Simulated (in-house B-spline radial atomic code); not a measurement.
# Np²⁴⁺: excited configurations

Aim: the energies of several excited configurations of Np²⁴⁺ above a reference configuration, each from its own self-consistent run.

The numbers are computed with in-house B-spline radial atomic code version 1 (Dirac-Hartree-Fock, average of configuration, Fermi nucleus, basis-set limit), except any that are marked as measured or tabulated.

## (1) What is computed

```
element       : neptunium (Z = 93)
charge        : +24
electrons     : 69
configuration : [Xe] 4f14 5d1
Hamiltonian   : Dirac-Coulomb
nucleus       : Fermi, rms radius 5.744 fm
```

Outer shells as boxes (Hund's rule):

[Xe] 4f14 5d1
```
[Xe] core
4f [↑↓][↑↓][↑↓][↑↓][↑↓][↑↓][↑↓]
5d [↑ ][  ][  ][  ][  ]
```

The boxes draw the filling by Hund's rule, which heavy ions in jj coupling don't follow; these runs average over all states of the configuration.

Input settings:

```ini
Z = 93
electrons = 69.0
configuration = [Xe] 4f14 5d1
hamiltonian = dirac
method = hf
spin_polarised = False
nucleus = fermi
rms_radius = 5.743554869145866
mass_number = 237
atomic_mass = 237.04817164
speed_of_light = 137.035999084
```

This reference run was done before. Its total energy is -28631.064464 hartree, and its levels are (the highest eight at most):

```
orbital  occupation  energy (eV)  <r> (bohr)
  4d5/2           6     -1359.56      0.3522
  4f5/2           6     -1002.24      0.3374
  4f7/2           8      -989.87      0.3423
  5s1/2           2      -880.21      0.6257
  5p1/2           2      -803.92      0.6414
  5p3/2           4      -732.82      0.6984
  5d3/2         0.4      -626.85      0.7375
  5d5/2         0.6      -614.74      0.7540
```

## (2) Configuration [Kr] 4d10 4f14 5s2 5p5 5d1 8g1

Changes to the settings of step 1:

```diff
@@ -2,3 +2,3 @@
 electrons = 69.0
-configuration = [Xe] 4f14 5d1
+configuration = [Kr] 4d10 4f14 5s2 5p5 5d1 8g1
 hamiltonian = dirac
```

From the run's result record (rounded, not every field):

```text
{
  "status": "converged",
  "scf [iteration, energy, orbital gradient]": [
    [1, -28438.0808085, 5.47],
    [2, -28574.8128448, 2.78],
    [3, -28605.3468968, 0.802],
    [4, -28608.2179931, 0.228],
    [5, -28608.430529, 0.101],
    [6, -28608.4815856, 0.00413],
    [7, -28608.4816178, 0.000339],
    [8, -28608.4816181, 3.2e-05],
    [9, -28608.4816181, 6.6e-07]
  ],
  "energy [hartree]": {"total": -28608.4816181, "kinetic": 35216.5019518, "nuclear": -72426.6210446, "coulomb": 9051.99188504, "exact_exchange": -450.354410285},
  "breit [hartree]": {"gaunt": 43.55524, "retardation": -4.577733, "frequency_dependence": -1.058785},
  "qed [hartree]": {"self_energy": 35.50806, "uehling": -9.005447, "wichmann_kroll": 0.4853058},
  "total_with_corrections [hartree]": -28543.5373139,
  "orbitals [hartree, bohr; first row names the columns]": [
    ["name", "occ", "eps", "<r>"],
    ["1s1/2", 2.0, -4416.1893, 0.01344],
    ["2s1/2", 2.0, -853.86668, 0.055583],
    ["2p1/2", 2.0, -823.53982, 0.044999],
    ["2p3/2", 4.0, -674.89808, 0.05532],
    ["3s1/2", 2.0, -236.16982, 0.14455],
    ["3p1/2", 2.0, -222.42069, 0.13583],
    ["3p3/2", 4.0, -187.66001, 0.15427],
    ["3d3/2", 4.0, -166.07872, 0.13314],
    ["3d5/2", 6.0, -159.11434, 0.13858],
    ["4s1/2", 2.0, -78.359783, 0.31297],
    ["4p1/2", 2.0, -72.075798, 0.31142],
    ["4p3/2", 4.0, -62.758745, 0.34582],
    ["4d3/2", 4.0, -52.724096, 0.34139],
    ["4d5/2", 6.0, -50.990993, 0.35169],
    ["4f5/2", 6.0, -37.868097, 0.33654],
    ["4f7/2", 8.0, -37.412397, 0.34148],
    ["5s1/2", 2.0, -33.105547, 0.62255],
    ["5p1/2", 1.6667, -30.37734, 0.63754],
    ["5p3/2", 3.3333, -27.732594, 0.69337],
    ["5d3/2", 0.4, -23.781611, 0.73138],
    ["5d5/2", 0.6, -23.32492, 0.74733],
    ["8g7/2", 0.44444, -5.1937942, 3.1882],
    ["8g9/2", 0.55556, -5.1912382, 3.1903]
  ],
  "sum_r [bohr^k]": {"-1": 778.9384, "1": 22.39923, "2": 20.28083},
  "energy_minus_base [hartree]": 22.5828462,
  "energy_minus_base_with_corrections [hartree]": 22.546507
}
```

Run time: 1.2 s. Hardware: 1 thread, shared host.

energy_minus_base is the energy less that of the reference run.

## (3) [Xe] 4f14 9p1

Changes to the settings of step 2:

```diff
@@ -2,3 +2,3 @@
 electrons = 69.0
-configuration = [Kr] 4d10 4f14 5s2 5p5 5d1 8g1
+configuration = [Xe] 4f14 9p1
 hamiltonian = dirac
```

From the record:

```text
{
  "status": "converged",
  "scf [iteration, energy, orbital gradient]": [
    [1, -28443.8470204, 4.76],
    [2, -28581.4817401, 2.31],
    [3, -28610.8186206, 0.701],
    [4, -28613.6307369, 0.23],
    [5, -28613.847527, 0.0848],
    [6, -28613.8971957, 0.00406],
    [7, -28613.8972359, 0.000459],
    [8, -28613.8972365, 3.21e-05],
    [9, -28613.8972366, 3.43e-07]
  ],
  "energy [hartree]": {"total": -28613.8972365, "kinetic": 35225.6384162, "nuclear": -72445.0795998, "coulomb": 9057.41829975, "exact_exchange": -451.874352716},
  "breit [hartree]": {"gaunt": 43.58603, "retardation": -4.581939, "frequency_dependence": -1.06086},
  "qed [hartree]": {"self_energy": 35.51383, "uehling": -9.00604, "wichmann_kroll": 0.4853483},
  "total_with_corrections [hartree]": -28548.9231974,
  "orbitals [hartree, bohr; first row names the columns]": [
    ["name", "occ", "eps", "<r>"],
    ["1s1/2", 2.0, -4416.0243, 0.01344],
    ["2s1/2", 2.0, -853.78036, 0.055584],
    ["2p1/2", 2.0, -823.4447, 0.045],
    ["2p3/2", 4.0, -674.81377, 0.055321],
    ["3s1/2", 2.0, -236.1088, 0.14455],
    ["3p1/2", 2.0, -222.36254, 0.13583],
    ["3p3/2", 4.0, -187.60229, 0.15426],
    ["3d3/2", 4.0, -166.01175, 0.13315],
    ["3d5/2", 6.0, -159.04786, 0.13859],
    ["4s1/2", 2.0, -78.315395, 0.31296],
    ["4p1/2", 2.0, -72.034142, 0.31114],
    ["4p3/2", 4.0, -62.719632, 0.3454],
    ["4d3/2", 4.0, -52.666769, 0.34154],
    ["4d5/2", 6.0, -50.93379, 0.35182],
    ["5s1/2", 2.0, -33.166545, 0.62288],
    ["5p1/2", 2.0, -30.336163, 0.63805],
    ["5p3/2", 4.0, -27.685314, 0.69423],
    ["4f5/2", 6.0, -37.813141, 0.33667],
    ["4f7/2", 8.0, -37.357161, 0.34161],
    ["9p1/2", 0.33333, -5.7219724, 3.2532],
    ["9p3/2", 0.66667, -5.5137278, 3.3772]
  ],
  "sum_r [bohr^k]": {"-1": 779.1368, "1": 22.48572, "2": 20.99961},
  "energy_minus_base [hartree]": 17.1672277,
  "energy_minus_base_with_corrections [hartree]": 17.1606235
}
```

It took 1.5 s on 1 thread, shared host.

Radial density 4πr²n(r) and radial functions P(r) = rR(r):

```
r (bohr)      4πr²n    5p3/2    9p3/2
 0.00174      47.96   0.0095   0.0027
 0.00277      78.56   0.0216   0.0062
 0.00440      114.7   0.0476   0.0137
 0.00700      141.7   0.1005   0.0290
  0.0111      140.8   0.1952   0.0562
  0.0177      126.9   0.3339   0.0961
  0.0282      153.9   0.4442   0.1273
  0.0449      178.6   0.3215   0.0903
  0.0714      144.0  -0.2013  -0.0616
   0.114      175.0  -0.6160  -0.1729
   0.181      115.7   0.1150   0.0552
   0.288      124.5   0.8708   0.2140
   0.458      57.77  -0.5248  -0.2529
   0.728      18.95  -1.4494   0.0671
    1.16      1.100  -0.4347   0.0828
    1.84   0.009474  -0.0162  -0.0848
    2.93    0.02407   0.0000  -0.0608
    4.67     0.1712   0.0000  -0.4368
    7.43  1.130e-05   0.0000  -0.0038
    11.8  1.644e-09   0.0000   0.0000
```

On the record's full grid the radial density has clear maxima near r = 0.0088, 0.045, 0.11, 0.29, 2.3, 3.7 bohr.

X-ray form factor of the spherical density:

```
sinθ/λ (1/Å)  f (electrons)
           0         69.000
         0.1         67.726
         0.2         65.531
         0.3         62.797
         0.4         59.160
         0.6         51.024
         0.8         43.049
           1         36.246
         1.4         26.367
         1.8         20.088
         2.5         14.533
           4          8.945
           6          5.216
```

## (4) Configuration [Kr] 4d9 4f14 5s2 5p6 5d1 9p1

Changes to the settings of step 3:

```diff
@@ -2,3 +2,3 @@
 electrons = 69.0
-configuration = [Xe] 4f14 9p1
+configuration = [Kr] 4d9 4f14 5s2 5p6 5d1 9p1
 hamiltonian = dirac
```

From the record:

```text
{
  "status": "converged",
  "scf [iteration, energy, orbital gradient]": [
    [1, -28411.1254361, 4.6],
    [2, -28553.2315718, 2.49],
    [3, -28583.0443394, 0.717],
    [4, -28585.9416297, 0.232],
    [5, -28586.1699314, 0.0924],
    [6, -28586.2207859, 0.00476],
    [7, -28586.2208178, 0.000456],
    [8, -28586.2208184, 3.22e-05],
    [9, -28586.2208184, 3.66e-07]
  ],
  "energy [hartree]": {"total": -28586.2208184, "kinetic": 35198.6618217, "nuclear": -72335.0447129, "coulomb": 8997.39441171, "exact_exchange": -447.2323389},
  "breit [hartree]": {"gaunt": 43.54406, "retardation": -4.576381, "frequency_dependence": -1.0613},
  "qed [hartree]": {"self_energy": 35.51865, "uehling": -9.00727, "wichmann_kroll": 0.4854144},
  "total_with_corrections [hartree]": -28521.2799615,
  "orbitals [hartree, bohr; first row names the columns]": [
    ["name", "occ", "eps", "<r>"],
    ["1s1/2", 2.0, -4417.2331, 0.01344],
    ["2s1/2", 2.0, -854.96834, 0.055581],
    ["2p1/2", 2.0, -824.64237, 0.044997],
    ["2p3/2", 4.0, -675.99839, 0.055316],
    ["3s1/2", 2.0, -237.1431, 0.14451],
    ["3p1/2", 2.0, -223.40856, 0.13578],
    ["3p3/2", 4.0, -188.62417, 0.15419],
    ["3d3/2", 4.0, -167.05512, 0.13322],
    ["3d5/2", 6.0, -160.084, 0.13867],
    ["4s1/2", 2.0, -79.056551, 0.31224],
    ["4p1/2", 2.0, -72.748593, 0.31031],
    ["4p3/2", 4.0, -63.374343, 0.34431],
    ["4d3/2", 3.6, -53.419215, 0.33983],
    ["4d5/2", 5.4, -51.672158, 0.34994],
    ["4f5/2", 6.0, -38.537052, 0.3341],
    ["4f7/2", 8.0, -38.075458, 0.3389],
    ["5s1/2", 2.0, -33.525139, 0.61916],
    ["5p1/2", 2.0, -30.692787, 0.63383],
    ["5p3/2", 4.0, -27.994325, 0.68935],
    ["5d3/2", 0.4, -24.047336, 0.72534],
    ["5d5/2", 0.6, -23.581776, 0.74137],
    ["9p1/2", 0.33333, -5.7389822, 3.2439],
    ["9p3/2", 0.66667, -5.5297336, 3.3678]
  ],
  "sum_r [bohr^k]": {"-1": 777.9537, "1": 22.76759, "2": 21.29433},
  "energy_minus_base [hartree]": 44.8436458,
  "energy_minus_base_with_corrections [hartree]": 44.8038593
}
```

Wall time 1.7 s (1 thread, shared host).

## (5) Run with [Kr] 4d9 4f14 5s2 5p6 5d1 7d1

Changes to the settings of step 4:

```diff
@@ -2,3 +2,3 @@
 electrons = 69.0
-configuration = [Kr] 4d9 4f14 5s2 5p6 5d1 9p1
+configuration = [Kr] 4d9 4f14 5s2 5p6 5d1 7d1
 hamiltonian = dirac
```

From the record:

```text
{
  "status": "converged",
  "scf [iteration, energy, orbital gradient]": [
    [1, -28415.3158336, 4.66],
    [2, -28557.8172686, 2.44],
    [3, -28586.8273632, 0.704],
    [4, -28589.6264002, 0.234],
    [5, -28589.8534083, 0.0917],
    [6, -28589.905428, 0.0153],
    [7, -28589.9055526, 0.0119],
    [8, -28589.9055479, 0.0111],
    [9, -28589.9055632, 0.00818],
    [10, -28589.9055666, 0.00037],
    [11, -28589.9055667, 0.000109],
    [12, -28589.9055667, 7.58e-06],
    [13, -28589.9055667, 2.89e-06],
    [14, -28589.9055667, 9.28e-07]
  ],
  "energy [hartree]": {"total": -28589.9055667, "kinetic": 35202.0754603, "nuclear": -72359.1704728, "coulomb": 9014.47473753, "exact_exchange": -447.285291724},
  "breit [hartree]": {"gaunt": 43.54424, "retardation": -4.57651, "frequency_dependence": -1.061112},
  "qed [hartree]": {"self_energy": 35.51797, "uehling": -9.00716, "wichmann_kroll": 0.4854077},
  "total_with_corrections [hartree]": -28524.9650403,
  "orbitals [hartree, bohr; first row names the columns]": [
    ["name", "occ", "eps", "<r>"],
    ["1s1/2", 2.0, -4416.9698, 0.01344],
    ["2s1/2", 2.0, -854.70099, 0.055581],
    ["2p1/2", 2.0, -824.37499, 0.044997],
    ["2p3/2", 4.0, -675.73106, 0.055316],
    ["3s1/2", 2.0, -236.88344, 0.14451],
    ["3p1/2", 2.0, -223.14795, 0.13579],
    ["3p3/2", 4.0, -188.36512, 0.15419],
    ["3d3/2", 4.0, -166.79494, 0.13322],
    ["3d5/2", 6.0, -159.8243, 0.13867],
    ["4s1/2", 2.0, -78.807385, 0.31226],
    ["4p1/2", 2.0, -72.499401, 0.31034],
    ["4p3/2", 4.0, -63.126896, 0.34435],
    ["4d3/2", 3.6, -53.173009, 0.33988],
    ["4d5/2", 5.4, -51.426518, 0.34999],
    ["4f5/2", 6.0, -38.289748, 0.33419],
    ["4f7/2", 8.0, -37.828421, 0.339],
    ["5s1/2", 2.0, -33.295561, 0.61941],
    ["5p1/2", 2.0, -30.464606, 0.63412],
    ["5p3/2", 4.0, -27.769262, 0.68976],
    ["5d3/2", 0.4, -23.538262, 0.72544],
    ["5d5/2", 0.6, -23.061956, 0.742],
    ["7d3/2", 0.4, -9.6468145, 1.9131],
    ["7d5/2", 0.6, -9.5497341, 1.936]
  ],
  "sum_r [bohr^k]": {"-1": 778.2131, "1": 21.37307, "2": 13.12918},
  "energy_minus_base [hartree]": 41.1588976,
  "energy_minus_base_with_corrections [hartree]": 41.1187805
}
```

Wall time 1.1 s (1 thread, shared host).

## (6) Run with [Xe] 4f13 5d2

Changes to the settings of step 5:

```diff
@@ -2,3 +2,3 @@
 electrons = 69.0
-configuration = [Kr] 4d9 4f14 5s2 5p6 5d1 7d1
+configuration = [Xe] 4f13 5d2
 hamiltonian = dirac
```

From the record:

```text
{
  "status": "converged",
  "scf [iteration, energy, orbital gradient]": [
    [1, -28451.0675179, 4.81],
    [2, -28586.0928255, 2.29],
    [3, -28614.6845061, 0.679],
    [4, -28617.4410312, 0.222],
    [5, -28617.658026, 0.0828],
    [6, -28617.7061299, 0.00407],
    [7, -28617.7061674, 0.000472],
    [8, -28617.7061681, 3.06e-05],
    [9, -28617.7061681, 4.27e-07]
  ],
  "energy [hartree]": {"total": -28617.7061681, "kinetic": 35231.5158692, "nuclear": -72467.9695803, "coulomb": 9068.00032928, "exact_exchange": -449.25278631},
  "breit [hartree]": {"gaunt": 43.60939, "retardation": -4.587057, "frequency_dependence": -1.061199},
  "qed [hartree]": {"self_energy": 35.51666, "uehling": -9.006296, "wichmann_kroll": 0.4853616},
  "total_with_corrections [hartree]": -28552.7116162,
  "orbitals [hartree, bohr; first row names the columns]": [
    ["name", "occ", "eps", "<r>"],
    ["1s1/2", 2.0, -4415.7836, 0.01344],
    ["2s1/2", 2.0, -853.61844, 0.055588],
    ["2p1/2", 2.0, -823.26046, 0.045004],
    ["2p3/2", 4.0, -674.65428, 0.055327],
    ["3s1/2", 2.0, -236.09897, 0.14455],
    ["3p1/2", 2.0, -222.34059, 0.13584],
    ["3p3/2", 4.0, -187.58732, 0.15425],
    ["3d3/2", 4.0, -165.97906, 0.13314],
    ["3d5/2", 6.0, -159.02053, 0.13857],
    ["4s1/2", 2.0, -78.142851, 0.31231],
    ["4p1/2", 2.0, -71.856996, 0.31039],
    ["4p3/2", 4.0, -62.482158, 0.34442],
    ["4d3/2", 4.0, -52.425518, 0.34022],
    ["4d5/2", 6.0, -50.677771, 0.35041],
    ["5s1/2", 2.0, -32.708044, 0.6218],
    ["5p1/2", 2.0, -29.901747, 0.63702],
    ["5p3/2", 4.0, -27.240706, 0.69337],
    ["4f5/2", 5.5714, -37.63759, 0.33441],
    ["4f7/2", 7.4286, -37.176048, 0.33924],
    ["5d3/2", 0.8, -23.278569, 0.73096],
    ["5d5/2", 1.2, -22.821894, 0.74738]
  ],
  "sum_r [bohr^k]": {"-1": 779.383, "1": 20.23351, "2": 9.659619},
  "energy_minus_base [hartree]": 13.3582961,
  "energy_minus_base_with_corrections [hartree]": 13.3722047
}
```

Wall time 0.68 s (1 thread, shared host).

## (7) Energies above the reference

| net move | configuration | energy above the reference (eV) | with Breit, QED, recoil (eV) | largest <r> (bohr) |
| --- | --- | --- | --- | --- |
| 4f → 5d | [Xe] 4f13 5d2 | 363.50 | 363.88 | 0.747 |
| 5d → 9p | [Xe] 4f14 9p1 | 467.14 | 466.96 | 3.38 |
| 5p → 8g | [Kr] 4d10 4f14 5s2 5p5 5d1 8g1 | 614.51 | 613.52 | 3.19 |
| 4d → 7d | [Kr] 4d9 4f14 5s2 5p6 5d1 7d1 | 1119.99 | 1118.90 | 1.94 |
| 4d → 9p | [Kr] 4d9 4f14 5s2 5p6 5d1 9p1 | 1220.26 | 1219.18 | 3.37 |

Quantum defects of the promoted electron, δ = n − ζ/√(−2ε) with ζ = 25 and ε its orbital energy in hartree:

| promotion | δ |
| --- | --- |
| 5d → 9p | 1.519 |
| 5p → 8g | 0.242 |
| 4d → 7d | 1.291 |
| 4d → 9p | 1.529 |

The lowest of them is 4f → 5d at 363.50 eV and the highest 4d → 9p at 1220.26 eV. Koopmans' estimate of the ionisation threshold is 614.74 eV; 2 configurations exceed it by over 2 % and could autoionise. Of those tabulated, the defect is largest for 9p (1.53) and least for 8g (0.24). Two partly filled shells share a symmetry and can mix in the average, which may lower the energy, for: 4d → 7d; 4d → 9p. These are averages over configurations, without correlation, not spectroscopic levels.
